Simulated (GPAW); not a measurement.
Crystal: Ga.

```xyz
6
Lattice="-2.9924 2.9924 2.9924 2.9924 -2.9924 2.9924 2.9924 2.9924 -2.9924" Properties=species:S:1:pos:R:3 pbc="T T T"
Ga    2.9924    1.4962    0.7481
Ga    1.4962    0.7481    2.9924
Ga   -1.4962    2.2443    2.9924
Ga    0.7481    2.9924    1.4962
Ga    2.9924   -1.4962    2.2443
Ga    2.2443    2.9924   -1.4962
```

This isn't the form of Ga at room conditions, which is orthorhombic.

* Program: GPAW 26.7.0
* Task: relaxation of cell and atoms
* Functional: PBEsol
* Dispersion: D4
* Potentials or basis: PAW data sets generated in the run's folder for this functional
* Cutoff: 600 eV
* Basis: pw
* k mesh: 6 × 6 × 6
* Occupations: fermi-dirac, width 0.05 eV
* Spin: no spin polarisation

At the start: pressure -2.6 GPa; volume 17.86 Å³/atom.

Task: Where does the relaxation end?

Result: Over 4 steps the energy falls by 6.2 meV/atom and the volume is 17.14 Å³/atom (-4.0 %); space group I-43d (No. 220, to 0.05 Å).

The path:
```
step  energy change (eV)  largest force (eV/Å)  pressure (GPa)  volume (Å³)
   1              0.0000                0.0000           -2.59       107.18
   2             -0.0035                0.0000           -2.47       106.96
   3             -0.0373                0.0000            0.19       102.56
   4             -0.0373                0.0000           -0.01       102.86
```

Final structure:
```
Ga
1.0
    -2.95161    2.95161    2.95161
     2.95161   -2.95161    2.95161
     2.95161    2.95161   -2.95161
Ga
6
Direct
  0.37500 0.62500 0.75000
  0.62500 0.75000 0.37500
  0.87500 0.25000 0.12500
  0.75000 0.37500 0.62500
  0.12500 0.87500 0.25000
  0.25000 0.12500 0.87500
```

Caveat: the real-space grid changes only in steps as the cell moves; pairwise dispersion overbinds metals, which lowers pressure and volume.

Run time: the PBEsol+D4 cell relaxation behind this (6 atoms in its input) needed 3.4 min of wall time on one thread of Arm Neoverse V1. The host was shared with other jobs, which can slow a run.
